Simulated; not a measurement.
# WH4+ (quartet): from Hartree-Fock to the top rungs, def2-SVP, part 2 of 2

Gaussian basis; def2-SVP, core rule «outside noble gas», up to 4 orbitals frozen. Earlier steps stand in the parts before.

### Step 7. CCSDT(Q) on UHF

in.yaml

```yaml
crystal:
  periodic: [false, false, false]
  atoms:
    - {symbol: W, position_ang: [0.000000, 0.000000, 0.000000]}
    - {symbol: H, position_ang: [0.982703, 0.985302, 0.983701]}
    - {symbol: H, position_ang: [-0.986103, -0.981502, 0.984097]}
    - {symbol: H, position_ang: [-0.981699, 0.982499, -0.987499]}
    - {symbol: H, position_ang: [0.985099, -0.986299, -0.980299]}
basis:
  gaussian: {orbitals: def2-SVP}
total_charge: 1
magnetization: {spin_polarized: true, initial_magnetization: 3}
correlation: {method: ccsdt_q, electrons: outside_noble_gas}
```

Started as:

```
$ dft run in.yaml --threads 1 --pin off --events-out ev --progress --plain --max-ram 2393MiB
```

Log, cut to the lines that bear on the results:

```text
Functional definition: HF
  name "HF"
  cite "Fock, Z. Phys. 61, 126 (1930) doi:10.1007/BF01340294"
  parent pbe
[...]
973 factors; integrals over basis functions are off by at most 1.1e-7 eV
[...]
mean field -1856.31350249 eV, -68.2182629620 hartree, gradient 2.2e-6 eV, S^2 3.867690; 16 other end points of the search recorded, 0 dependent functions left out
determinant -1856.31350249 eV, -68.2182629620 hartree, with singles and doubles -1860.80889886 eV, -68.3834657316 hartree
determinant -1855.80328968 eV, -68.1995129872 hartree, with singles and doubles -1860.83458270 eV, -68.3844095954 hartree
determinant -1855.43163085 eV, -68.1858547771 hartree, with singles and doubles -1860.64095627 eV, -68.3772939550 hartree
determinant -1853.90967365 eV, -68.1299238814 hartree, with singles and doubles -1858.40138074 eV, -68.2949910724 hartree
[...]
determinant -1856.31350249 eV, -68.2182629620 hartree, with singles and doubles -1860.82484195 eV, -68.3840516293 hartree
determinant -1855.80328968 eV, -68.1995129872 hartree, with singles and doubles -1860.83493891 eV, -68.3844226858 hartree
determinant -1855.43163085 eV, -68.1858547771 hartree, with singles and doubles -1860.69132587 eV, -68.3791450037 hartree
4 core orbitals not correlated: weight in the atoms' cores, before any rotation towards them, 0.999 or more for the frozen orbitals, at most 0.001 for the correlated occupied ones
reference -1855.80328968 eV, -68.1995129872 hartree; 6, 3 occupied and 42, 45 virtual orbitals, 973 factors
second order -3.98826014 eV of doubles, -0.00000000 eV of singles
cycle   1  -4.38532460 eV  change   -7.4e-1 eV  update   9.2e-2
[...]
cycle  22  -5.23236759 eV  change   -2.3e-7 eV  update   4.5e-7
perturbative correction -0.00889037 eV, -0.0003267152 hartree
WARN: these amplitudes may be one of several solutions (largest doubles amplitude 0.12, level shift 2.55 eV)
Total energy: -1861.04454765 eV, -68.3921256647 hartree
```

Run time: 2 min. Hardware: 1 thread of Intel Xeon Platinum 8259CL at 2.50GHz, shared host; peak memory 0.57 GiB.

From the report: ⟨S²⟩ of the determinant 3.859 (pure quartet: 3.75); correlation -5.2413 eV; T1 0.042; largest double amplitude 0.12. The report flags that the cluster equations may have other roots.

### Step 8. CASSCF and MRCISD+Q, 9 electrons in 10 orbitals

in.yaml, as its differences from that of step 7:

```diff
@@ -11,3 +11,3 @@
 total_charge: 1
-magnetization: {spin_polarized: true, initial_magnetization: 3}
-correlation: {method: ccsdt_q, electrons: outside_noble_gas}
+magnetization: {spin_polarized: false, initial_magnetization: 3}
+correlation: {method: fic_mrcisd_q, electrons: outside_noble_gas, active_space: {window: {electrons: 9, orbitals: 10}, shells: [{species: H, l: s, shell: 1}, {species: W, l: s, shell: 6}, {species: W, l: d, shell: 5}]}}
```

Launched as before.

Log, cut to the lines that bear on the results:

```text
Functional definition: HF
  name "HF"
  cite "Fock, Z. Phys. 61, 126 (1930) doi:10.1007/BF01340294"
  parent pbe
[...]
973 factors; integrals over basis functions are off by at most 1.1e-7 eV
[...]
mean field -1856.07839258 eV, -68.2096228324 hartree, gradient 5.4e-6 eV, S^2 3.750000; 16 other end points of the search recorded, 0 dependent functions left out
reference -1856.07839258 eV, -68.2096228324 hartree; 10, 7 occupied and 42, 45 virtual orbitals, 973 factors
state -1858.18165438 eV, -68.2869162777 hartree
contracted CI cycle   1: correlation 0.00000000 eV, 0.0000000000 hartree, residual 1.31e1 eV
contracted CI cycle   2: correlation -2.51018412 eV, -0.0922475650 hartree, residual 2.34e0 eV
contracted CI cycle   3: correlation -2.59885073 eV, -0.0955060026 hartree, residual 5.13e-1 eV
contracted CI cycle   4: correlation -2.60343924 eV, -0.0956746275 hartree, residual 1.27e-1 eV
contracted CI cycle   5: correlation -2.60371303 eV, -0.0956846889 hartree, residual 3.31e-2 eV
contracted CI cycle   6: correlation -2.60373355 eV, -0.0956854432 hartree, residual 9.36e-3 eV
contracted CI cycle   7: correlation -2.60373507 eV, -0.0956854989 hartree, residual 2.50e-3 eV
contracted CI cycle   8: correlation -2.60373518 eV, -0.0956855028 hartree, residual 6.81e-4 eV
state -1858.18165438 eV, -68.2869162777 hartree; corrected -1860.91077511 eV, -68.3872096148 hartree
Total energy: -1860.91077511 eV, -68.3872096148 hartree
Checks for a lower state left out: starts, orbital_swaps
```

Run time: 20 s. Hardware: 1 thread of Intel Xeon Platinum 8259CL at 2.50GHz, shared host; peak memory 0.59 GiB.

From the report: 12,656 determinants; active occupations 1.95, 1.94, 1.94, 1.00, 1.00, 1.00, 0.06, 0.06, 0.04, 0.01.

### Step 9. CASSCF and MRCISD+Q(relaxed), 9 electrons in 10 orbitals

in.yaml, as its differences from that of step 8:

```diff
@@ -12,2 +12,2 @@
 magnetization: {spin_polarized: false, initial_magnetization: 3}
-correlation: {method: fic_mrcisd_q, electrons: outside_noble_gas, active_space: {window: {electrons: 9, orbitals: 10}, shells: [{species: H, l: s, shell: 1}, {species: W, l: s, shell: 6}, {species: W, l: d, shell: 5}]}}
+correlation: {method: fic_mrcisd_q_relaxed, electrons: outside_noble_gas, active_space: {window: {electrons: 9, orbitals: 10}, shells: [{species: H, l: s, shell: 1}, {species: W, l: s, shell: 6}, {species: W, l: d, shell: 5}]}}
```

Same command.

Log, cut to the lines that bear on the results:

```text
Functional definition: HF
  name "HF"
  cite "Fock, Z. Phys. 61, 126 (1930) doi:10.1007/BF01340294"
  parent pbe
[...]
973 factors; integrals over basis functions are off by at most 1.1e-7 eV
[...]
mean field -1856.07839258 eV, -68.2096228324 hartree, gradient 5.4e-6 eV, S^2 3.750000; 16 other end points of the search recorded, 0 dependent functions left out
reference -1856.07839258 eV, -68.2096228324 hartree; 10, 7 occupied and 42, 45 virtual orbitals, 973 factors
state -1858.18165438 eV, -68.2869162777 hartree
contracted CI cycle   1: correlation -0.00000000 eV, -0.0000000000 hartree, residual 1.31e1 eV
contracted CI cycle   2: correlation -2.51018412 eV, -0.0922475650 hartree, residual 2.54e0 eV
contracted CI cycle   3: correlation -2.61720179 eV, -0.0961803918 hartree, residual 1.00e0 eV
contracted CI cycle   4: correlation -2.63682990 eV, -0.0969017115 hartree, residual 4.45e-1 eV
[...]
contracted CI cycle   6: correlation -2.64400485 eV, -0.0971653862 hartree, residual 1.89e-1 eV
contracted CI cycle   7: correlation -2.64518964 eV, -0.0972089264 hartree, residual 1.39e-1 eV
contracted CI cycle   8: correlation -2.64565465 eV, -0.0972260150 hartree, residual 7.76e-2 eV
contracted CI cycle   9: correlation -2.64580326 eV, -0.0972314764 hartree, residual 4.37e-2 eV
contracted CI cycle  10: correlation -2.64584411 eV, -0.0972329775 hartree, residual 1.97e-2 eV
contracted CI cycle  11: correlation -2.64585183 eV, -0.0972332613 hartree, residual 8.67e-3 eV
contracted CI cycle  12: correlation -2.64585335 eV, -0.0972333171 hartree, residual 3.54e-3 eV
contracted CI cycle  13: correlation -2.64585361 eV, -0.0972333266 hartree, residual 1.52e-3 eV
contracted CI cycle  14: correlation -2.64585365 eV, -0.0972333284 hartree, residual 7.18e-4 eV
state -1858.18165438 eV, -68.2869162777 hartree; corrected -1860.96185292 eV, -68.3890866897 hartree
Total energy: -1860.96185292 eV, -68.3890866897 hartree
Checks for a lower state left out: starts, orbital_swaps
```

It took 24 s on 1 thread of Intel Xeon Platinum 8259CL at 2.50GHz, shared host; peak memory 0.6 GiB.

From the report: 12,656 determinants; active occupations 1.95, 1.94, 1.94, 1.00, 1.00, 1.00, 0.06, 0.06, 0.04, 0.01.

### Step 10. CASSCF and NEVPT2, 9 electrons in 10 orbitals

in.yaml, as its differences from that of step 9:

```diff
@@ -12,2 +12,2 @@
 magnetization: {spin_polarized: false, initial_magnetization: 3}
-correlation: {method: fic_mrcisd_q_relaxed, electrons: outside_noble_gas, active_space: {window: {electrons: 9, orbitals: 10}, shells: [{species: H, l: s, shell: 1}, {species: W, l: s, shell: 6}, {species: W, l: d, shell: 5}]}}
+correlation: {method: sc_nevpt2, electrons: outside_noble_gas, active_space: {window: {electrons: 9, orbitals: 10}, shells: [{species: H, l: s, shell: 1}, {species: W, l: s, shell: 6}, {species: W, l: d, shell: 5}]}}
```

Same command.

Log, cut to the lines that bear on the results:

```text
Functional definition: HF
  name "HF"
  cite "Fock, Z. Phys. 61, 126 (1930) doi:10.1007/BF01340294"
  parent pbe
[...]
973 factors; integrals over basis functions are off by at most 1.1e-7 eV
[...]
mean field -1856.07839258 eV, -68.2096228324 hartree, gradient 5.4e-6 eV, S^2 3.750000; 16 other end points of the search recorded, 0 dependent functions left out
reference -1856.07839258 eV, -68.2096228324 hartree; 10, 7 occupied and 42, 45 virtual orbitals, 973 factors
state -1858.18165438 eV, -68.2869162777 hartree
state -1858.18165438 eV, -68.2869162777 hartree; corrected -1860.27395735 eV, -68.3638069936 hartree
Total energy: -1860.27395735 eV, -68.3638069936 hartree
Checks for a lower state left out: starts, orbital_swaps
```

Run time: 13 s. Hardware: 1 thread of Intel Xeon Platinum 8259CL at 2.50GHz, shared host.

From the report: 12,656 determinants; active occupations 1.95, 1.94, 1.94, 1.00, 1.00, 1.00, 0.06, 0.06, 0.04, 0.01.

### Step 11. Natural occupations

Natural occupations of the CASSCF valence state about the gap (report; correlated orbitals 2 to 10): 1.936, 1.936, 1.004, 1.000, 1.000, 0.061, 0.061, 0.040, 0.014. The count of effectively unpaired electrons, Σ n²(2 − n)², is 3.08; a single determinant of this spin has 3.

### Step 12. The ladder

No level here is safe as a reference; RCCSDT(Q) serves as a yardstick only. Rows without a time come out of other runs: HF, MP2 and CCSD of CCSD(T), CCSDT of CCSDT(Q), CASSCF and MRCISD of the multireference runs.

```
                   method  energy from the lowest RHF (meV)  from RCCSDT(Q) (meV)     time
                     RMP2                           -3712.1               +1191.8         
                     UMP2                           -3713.1               +1190.8         
                     CISD                           -4331.4                +572.5     23 s
                    RCCSD                           -4680.3                +223.6         
                    UCCSD                           -4756.5                +147.4         
                 RCCSD(T)                           -4858.9                 +45.0     29 s
                 UCCSD(T)                           -4922.2                 -18.3     26 s
                   RCCSDT                           -4894.4                  +9.5         
                   UCCSDT                           -4957.3                 -53.4         
                RCCSDT(Q)                           -4903.9                     0  2.3 min
                UCCSDT(Q)                           -4966.2                 -62.3    2 min
           CASSCF valence                           -2103.3               +2800.6         
           NEVPT2 valence                           -4195.6                +708.3     13 s
           MRCISD valence                           -4707.0                +196.9         
         MRCISD+Q valence                           -4832.4                 +71.5     20 s
MRCISD+Q(relaxed) valence                           -4883.5                 +20.4     24 s
```

Among the levels timed on like hardware and quicker than the yardstick, those that no quicker one beats, quickest first: NEVPT2 valence (13 s, +708.3 meV); MRCISD+Q valence (20 s, +71.5 meV); MRCISD+Q(relaxed) valence (24 s, +20.4 meV); UCCSD(T) (26 s, -18.3 meV).

Left out of the table: RHF, UHF (another determinant or state than the rows shown).

The program flags RCCSD(T), UCCSD(T), RCCSDT(Q), UCCSDT(Q) as in doubt (see the logs), so the zero of the table is itself unsure.

### Step 13. Results

This closing draws on all 2 parts.

| quantity | value |
| --- | --- |
| RCCSDT(Q) below the RHF energy | -4.9039 eV |
| RMP2 from RCCSDT(Q) | +1191.8 meV |
| UMP2 from RCCSDT(Q) | +1190.8 meV |
| RCCSD from RCCSDT(Q) | +223.6 meV |
| RCCSD(T) from RCCSDT(Q) | +45.0 meV |
| UCCSD(T) from RCCSDT(Q) | -18.3 meV |
| UCCSDT(Q) from RCCSDT(Q) | -62.3 meV |
| NEVPT2 valence from RCCSDT(Q) | +708.3 meV |
| MRCISD+Q valence from RCCSDT(Q) | +71.5 meV |
| MRCISD+Q(relaxed) valence from RCCSDT(Q) | +20.4 meV |
| T1 diagnostic | 0.043 |
| effectively unpaired electrons | 3.08 |

What this shows: RCCSD(T) lands +45.0 meV from the yardstick (0.9 % of the correlation energy). CCSD(T) misses by +45.0 meV on the restricted determinant and by -18.3 meV on the unrestricted one; the two need not hold the same state or core. The occupations are near whole numbers, but T1 = 0.043 shows that the orbitals relax strongly. Coupled cluster took another determinant than the lowest Hartree-Fock one. Warnings: spin contamination; coupled cluster took another determinant than the lowest.
